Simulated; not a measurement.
# SrAg4Sb2: from bands to localised orbitals, part 2 of 4

Aim: build maximally localised Wannier functions for SrAg4Sb2 from several sets of trial orbitals, and check spreads and centres, and how well the models interpolate the bands. Plan: PBE, anion s p, 4×4×4; PBE, anion s p, 6×6×6; PBE, anion p, 4×4×4; PBE, metal d and anion p, 4×4×4; PBE, metal d, 4×4×4; r2SCAN, anion s p, 4×4×4 (level, trial orbitals, Wannier mesh).

Plane waves, PAW; no spin-orbit coupling unless a run is so named. The steps go on from the part before.

### 4 PBE, anion p, 4×4×4

input.yaml reads:

```yaml
crystal:
  lattice:
    - [2.3731705677, 1.3701506661, 8.4473733511]
    - [-2.3731705677, 1.3701506661, 8.4473733511]
    - [0.0, -2.7403013322, 8.4473733511]
  atoms:
    - { symbol: Sr, position: [0.0, 0.0, 0.0] }
    - { symbol: Ag, position: [0.143106165, 0.143106165, 0.143106165] }
    - { symbol: Ag, position: [0.856893835, 0.856893835, 0.856893835] }
    - { symbol: Ag, position: [0.4360015783, 0.4360015783, 0.4360015783] }
    - { symbol: Ag, position: [0.5639984217, 0.5639984217, 0.5639984217] }
    - { symbol: Sb, position: [0.2550134506, 0.2550134506, 0.2550134506] }
    - { symbol: Sb, position: [0.7449865494, 0.7449865494, 0.7449865494] }
kpoints:
  mp_grid: { grid: [6, 6, 6] }
  band_path:
    path:
      - [[0.0, 0.0, 0.0], [0.5, 0.5, 0.5], [0.8157944469477, 0.1842055530523, 0.5]]
      - [[0.5, -0.1842055530523, 0.1842055530523], [0.5, 1.085022704804e-16, 2.404230417246e-16], [0.0, 0.0, 0.0], [0.3421027765262, -0.3421027765262, 1.310552277253e-17]]
      - [[0.6578972234738, -2.379827186485e-17, 0.3421027765262], [0.5, -2.725492925185e-16, 0.5], [0.0, 0.0, 0.0]]
    npoints: 10
hamiltonian:
  xc: pbe
scf:
  occupations: { method: fermi_dirac, width: 0.02 }
  n_extra_bands: 6
output:
  forces: false
  stress: false
  eigenvalues: true
  wannier:
    kmesh: [4, 4, 4]
    projections: [{ species: Sb, l: p, shell: 5 }]
    minimise: true
    write_hr: true
    conv_tol: 1.0e-08
    max_iter: 3000
```

The run is started by

```sh
$ dft run input.yaml --threads 4 --pin off --max-ram 5529MiB --backend cpu --events-out ev --progress --plain --runs-dir out
```

Log:

```text
Warning: RAYON_NUM_THREADS=4 ignored (pool sized by the plan → 4); use --threads N
basis.fft_grid_basis auto: the FFT boxes are laid along the combinations [[1, 0, -1], [0, 1, -1], [0, 0, 1]] of the cell's own vectors, 4.746, 4.746 and 8.881 Å long. The dense box has 32×32×60 points. Along the cell's own vectors, as sized, it would have 60×60×60, 3.52 times as many. Of the 12 symmetry operations that the crystal satisfies within crystal.symmetry.tolerance (time reversal apart; of a slab, those that keep its plane) the dense box along the cell's own vectors carries 12, and the one as laid loses 8 of those. basis.fft_grid_basis: typed keeps the cell's own vectors: state it where this run's energies or levels are differenced outside the engine with another run's, or held beside a run that keeps those vectors.
scf.n_extra_bands = 6 over 58 filled bands (N_el = 116.0): the run solves 64 bands
Engine: dft, x86_64-unknown-linux-gnu
Pseudopotentials: kind: paw
Pseudopotential: Sr, paw, valence charge 10, recommended cutoff 420 eV (normal), Sr.paw
Pseudopotential: Ag, paw, valence charge 19, recommended cutoff 420 eV (normal), Ag.paw
Pseudopotential: Sb, paw, valence charge 15, recommended cutoff 420 eV (normal), Sb.paw
Functional definition: PBE
  parameter kappa = 0.804
  parameter beta = 0.06672455060314922
  exchange = pbe_x(kappa = kappa, mu = beta*pi^2/3)
  correlation = pbe_c(beta = beta)
Crystal: 7 atoms, lattice volume = 164.805 Å³
Basis set: ecut = 420 eV, 3179 PW (Γ), FFT grids on a1−a3, a2−a3, a3
Bands: 64, of which v1, the nominal top of the filled ones, is band 58 counted from 1 (57 counted from 0)
Symmetry: 12 space group operations
Space group: R-3m (ITA 166), of the structure as read, at distance tolerance 5.5e-5 Å
k-points: 32 of 216
Non-local potential: Sr, projectors of the file, l = 0: 3, l = 1: 2, l = 2: 2
Non-local potential: Ag, projectors of the file, l = 0: 3, l = 1: 2, l = 2: 2, l = 3: 1
Non-local potential: Sb, projectors of the file, l = 0: 2, l = 1: 2, l = 2: 2, l = 3: 2
PAW form: soft (Blöchl's): semilocal exchange-correlation on the pseudo side does not see the compensation charge
PAW one-centre angular grid: Sr, 110 points (default); XC on 64 Gauss nodes
PAW one-centre angular grid: Ag, 590 points (default); XC on 64 Gauss nodes
PAW one-centre angular grid: Sb, 590 points (default); XC on 64 Gauss nodes
Initial density: superposition of atomic densities (neutral atoms: chi_scale 0, normalization atom), corrected by the library's trained network
Initial wavefunctions: pseudopotential atomic-orbital guess
Functional: x = pbe(κ = 0.804, μ = 0.2195149727645171), c = pbe(β = 0.06672455060314922)
SCF iter   1: F=—  HF=-46877.551564 eV  |F-HF|=—  |Δ(HF+E_count)|=         —  Δρ=1.84e-3  dr2=1.56e-2  ethr=1.77e-3  ⟨swp⟩=7.1  Hψ=8724  notcnv=0
preconditioner: auto → Kerker (q_TF=auto, 2.573 Å⁻¹)  [metal: Δε(μ)=0.021 eV  Ē_g=8.237 eV  σ=0.020 eV  W_gap=0.25  n_scr=42 (ndim 8)  ℏωp=22.8 eV  f_vac=0.001  D(μ)=2.83/eV (n_scr^D=16)]
SCF iter   2: F=—  HF=-46877.554385 eV  |F-HF|=—  |Δ(HF+E_count)|=   2.82e-3  Δρ=1.03e-3  dr2=3.86e-3  ethr=1.34e-5  ⟨swp⟩=2.4  Hψ=3650  notcnv=0  defer=22
SCF iter   3: F=—  HF=-46877.554068 eV  |F-HF|=—  |Δ(HF+E_count)|=   3.18e-4  Δρ=5.33e-4  dr2=1.42e-3  ethr=3.33e-6  ⟨swp⟩=2.9  Hψ=3227  notcnv=0  defer=22
SCF iter   4: F=—  HF=-46877.553819 eV  |F-HF|=—  |Δ(HF+E_count)|=   2.49e-4  Δρ=1.75e-4  dr2=1.59e-4  ethr=1.22e-6  ⟨swp⟩=2.0  Hψ=2869  notcnv=0  defer=22
SCF iter   5: F=—  HF=-46877.553808 eV  |F-HF|=—  |Δ(HF+E_count)|=   1.10e-5  Δρ=1.04e-4  dr2=5.35e-5  ethr=1.37e-7  ⟨swp⟩=2.7  Hψ=3235  notcnv=0  defer=22
SCF iter   6: F=—  HF=-46877.553790 eV  |F-HF|=—  |Δ(HF+E_count)|=   1.77e-5  Δρ=3.39e-5  dr2=1.20e-5  ethr=4.61e-8  ⟨swp⟩=2.0  Hψ=2138  notcnv=0  defer=22
SCF iter   7: F=—  HF=-46877.553789 eV  |F-HF|=—  |Δ(HF+E_count)|=   1.13e-6  Δρ=1.65e-5  dr2=4.38e-6  ethr=1.03e-8  ⟨swp⟩=2.0  Hψ=2111  notcnv=0  defer=22
SCF iter   8: F=—  HF=-46877.553789 eV  |F-HF|=—  |Δ(HF+E_count)|=   3.15e-7  Δρ=1.15e-5  dr2=1.86e-6  ethr=3.78e-9  ⟨swp⟩=1.7  Hψ=2061  notcnv=0  defer=22
SCF iter   9: F=—  HF=-46877.553788 eV  |F-HF|=—  |Δ(HF+E_count)|=   2.17e-7  Δρ=5.42e-6  dr2=4.59e-7  ethr=1.61e-9  ⟨swp⟩=2.0  Hψ=2126  notcnv=0  defer=22
SCF iter  10: F=-46877.553788 eV  HF=-46877.553788 eV  |F-HF|=5.38e-9  |Δ(HF+E_count)|=   7.38e-8  Δρ=2.27e-6  dr2=1.43e-8  ethr=8.62e-11  ⟨swp⟩=6.4  Hψ=6003  notcnv=0
SCF 1 converged in 10 iterations: F = -46877.553788 eV  dr2 = 1.43e-8
NSCF: frozen V_eff on 73 k-points
NSCF: frozen V_eff on 16 k-points
the Wannier pass solved 16 of the 64 points of its mesh, and has the states at the others by symmetry: states obtained by the crystal's operations at points that were solved too leave a residual of 6.00e-13 eV (read by the count's bands and the next), within 8.33e-6 eV
NSCF: frozen V_eff on 16 k-points
the Wannier pass solved 16 of the 64 points of its mesh, and has the states at the others by symmetry: states obtained by the crystal's operations at points that were solved too leave a residual of 6.24e-13 eV (read by the count's bands and the next), within 8.33e-6 eV
SCF converged after 10 iterations
Free energy (F): -46877.553788 eV
Harris-Foulkes:  -46877.553788 eV  (|F-HF|=5.38e-9)
Internal energy: -46877.550277 eV  (E = F + TS)
E sigma→0 (E₀):  -46877.552033 eV
Entropy (-TS):   -0.003511 eV (-0.502 meV/atom)
Fermi energy:    12.783416 eV
--- Per-component energies (eV) ---
  E_band       = -1612.296119
  E_kinetic    = 2769.899410
  E_local      = -18013.210029  (includes V_loc(G=0)·N_el)
  E_nonlocal   = 1249.696425
  E_hartree    = 8179.343587
  E_xc         = -1189.725440
  E_vxc        = -1294.400579  (∫ρ·V_xc dr)
  E_paw        = -27457.817080  (= ΣΔE_a)
  E_vpaw       = -2682.965553  (= ΣTr[D̂ρ^β])
  E_aug_tail   = 0.001267  (compensation charges beyond the density's cutoff)
  E_ewald      = -12415.738417
  E_smearing   = -0.003511  (= −TS)
  E_closure    = 0.000000  (closes the sum)
  Σ components = -46877.553788   (vs F -46877.553788, Δ=0.00e0)
--- Band table (eV; the first three rows and the last of 32) ---
  k-point 0: bands = ["-79.5773", "-79.5768", "-79.4416", "-79.4365", "-43.0810", "-43.0810", "-43.0801", "-43.0801", "-43.0264", "-43.0168", "-42.9588", "-42.9511", "-42.9263", "-42.9263", "-42.8945", "-42.8945", "-23.0172", "-16.0836", "-16.0834", "-16.0817", "-16.0817", "-16.0815", "-16.0815", "-16.0666", "-16.0666", "-16.0663", "-16.0663", "-5.0917", "-5.0297", "-5.0297", "2.2006", "2.8644", "6.7981", "6.7981", "7.1719", "7.1719", "7.2781", "7.3238", "7.3238", "7.4218", "7.4218", "7.5832", "7.6329", "8.2002", "8.2002", "8.4024", "8.4845", "8.5733", "8.5733", "8.7318", "8.7318", "8.9108", "8.9108", "11.8724", "12.3717", "12.3717", "12.8058", "13.2414", "13.2414", "13.7612", "14.2172", "15.1139", "15.1139", "16.3543"]
  k-point 1: bands = ["-79.5773", "-79.5768", "-79.4413", "-79.4368", "-43.0815", "-43.0810", "-43.0801", "-43.0798", "-43.0268", "-43.0171", "-42.9584", "-42.9525", "-42.9264", "-42.9233", "-42.8960", "-42.8939", "-23.0166", "-16.0834", "-16.0833", "-16.0819", "-16.0817", "-16.0817", "-16.0814", "-16.0667", "-16.0665", "-16.0665", "-16.0662", "-5.0855", "-5.0497", "-5.0338", "2.3780", "2.9294", "6.7192", "6.8980", "6.9557", "7.1591", "7.2016", "7.3543", "7.4497", "7.5314", "7.6036", "7.6339", "7.8618", "8.1583", "8.2420", "8.3968", "8.4442", "8.5436", "8.6117", "8.6826", "8.7368", "8.7830", "8.8349", "10.9587", "11.4307", "12.0315", "12.3340", "12.6142", "13.7574", "14.1000", "14.2291", "15.3098", "15.5487", "15.6979"]
  k-point 2: bands = ["-79.5772", "-79.5768", "-79.4406", "-79.4377", "-43.0823", "-43.0805", "-43.0802", "-43.0798", "-43.0278", "-43.0176", "-42.9579", "-42.9543", "-42.9267", "-42.9180", "-42.8993", "-42.8927", "-23.0154", "-16.0832", "-16.0830", "-16.0822", "-16.0818", "-16.0817", "-16.0813", "-16.0668", "-16.0667", "-16.0662", "-16.0658", "-5.0899", "-5.0723", "-5.0419", "2.7759", "3.0729", "6.6539", "6.9154", "7.1250", "7.1271", "7.1937", "7.3722", "7.5427", "7.6545", "7.7285", "7.7490", "7.8223", "8.1303", "8.2244", "8.4107", "8.4623", "8.4695", "8.5654", "8.6467", "8.6791", "8.7685", "9.2253", "9.7615", "10.1295", "11.0227", "11.3844", "12.2069", "13.6503", "14.1870", "14.4620", "15.5522", "15.8810", "16.3934"]
  k-point 31: bands = ["-79.5773", "-79.5768", "-79.4416", "-79.4365", "-43.0810", "-43.0810", "-43.0801", "-43.0801", "-43.0264", "-43.0168", "-42.9588", "-42.9511", "-42.9263", "-42.9263", "-42.8945", "-42.8945", "-23.0172", "-16.0838", "-16.0833", "-16.0817", "-16.0817", "-16.0815", "-16.0815", "-16.0667", "-16.0667", "-16.0663", "-16.0663", "-5.0924", "-5.0297", "-5.0297", "2.4569", "2.5605", "6.7746", "6.7746", "7.2060", "7.2060", "7.2852", "7.3115", "7.3115", "7.4226", "7.4226", "7.4302", "8.0569", "8.1756", "8.2300", "8.2300", "8.5522", "8.5522", "8.7333", "8.7333", "8.7852", "8.9020", "8.9020", "10.8475", "12.4296", "12.4296", "13.1424", "13.1424", "13.1489", "13.6535", "15.1291", "15.1291", "15.4782", "16.1219"]
Wannier search: line search 1 of at most 3000: gauge-dependent spread (as the search counts it) 1.6321475 Å², largest recent change 2.2e-1 Å² and fall left 3.4e-4 Å² against conv_tol 1.0e-8 Å², 0 stops escaped
```

Wall time 29 s (4 threads of AMD EPYC 7R43 (Zen 3), shared host); peak memory 0.76 GiB.

wannier.win names the bands that the functions span: combinations of 33-59 (counted from 1; 58 are filled by count, though the bands overlap). Combinations are drawn from entangled bands, so such a model needn't follow any one band.

The head of wannier.spreads.toml:

```toml
omega_i_ang2 = 40.93340882369104
omega_d_ang2 = 0.24387589480116562
omega_od_ang2 = 1.3795201273022955
omega_total_ang2 = 42.5568048457945
least_projectability = 0.5525023786335513
b_vectors_match_mmn = true
n_iter = 35
converged = true
rejected_fitted_steps = 1
```

The functions (centres in Å, on-site energies from the highest level of the last filled band):

```
n       x       y       z  spread (Å²)  on-site (eV)  nearest atoms  distance (Å)
1  -0.041  -0.024   5.972        7.653        -2.848            Sb6          0.49
2   0.120  -0.148   6.066        6.813        -2.714            Sb6          0.44
3  -0.068   0.178   6.066        6.813        -2.714            Sb6          0.44
4   0.041   0.024  19.370        7.653        -2.848            Sb7          0.49
5  -0.120   0.148  19.276        6.813        -2.714            Sb7          0.44
6   0.068  -0.178  19.276        6.813        -2.714            Sb7          0.44
```

The largest hoppings ⟨m, 0|H|n, R⟩, one of each Hermitian pair (signs follow the phases of the functions):

```
m  n       R  distance (Å)  t (eV)
3  3  1 0 -1          4.75   0.610
6  6  1 0 -1          4.75   0.610
2  2  1 -1 0          4.75   0.610
5  5  1 -1 0          4.75   0.610
4  1   1 0 1          4.41   0.522
4  1   1 1 0          4.41   0.522
4  1   0 1 1          4.50   0.411
5  6  0 1 -1          4.37  -0.373
```

Interpolated bands at the corners of the path, eV from the highest level of the last filled band:

```
point     e1     e2     e3     e4     e5     e6
    Γ  -5.87  -1.37  -0.87  -0.87   0.00   0.00
    T  -4.53  -2.48  -0.81  -0.81  -0.10  -0.10
  H_2  -4.71  -4.27  -3.71  -3.15  -2.09  -2.04
  H_0  -4.73  -4.30  -3.72  -3.10  -2.09  -2.04
    L  -4.95  -4.26  -2.90  -2.82  -2.75  -1.17
    Γ  -5.87  -1.37  -0.87  -0.87   0.00   0.00
  S_0  -4.73  -4.20  -3.80  -3.14  -2.13  -2.05
  S_2  -4.73  -4.20  -3.80  -3.14  -2.13  -2.05
    F  -6.09  -3.99  -2.67  -2.42  -2.24  -1.38
    Γ  -5.87  -1.37  -0.87  -0.87   0.00   0.00
```

Along the path each interpolated band stays within 0.21, 0.31, 0.25, 0.21, 0.21, 0.12 eV of the nearest computed level, from the lowest band up.

(Part 2 of 4 ends here.)
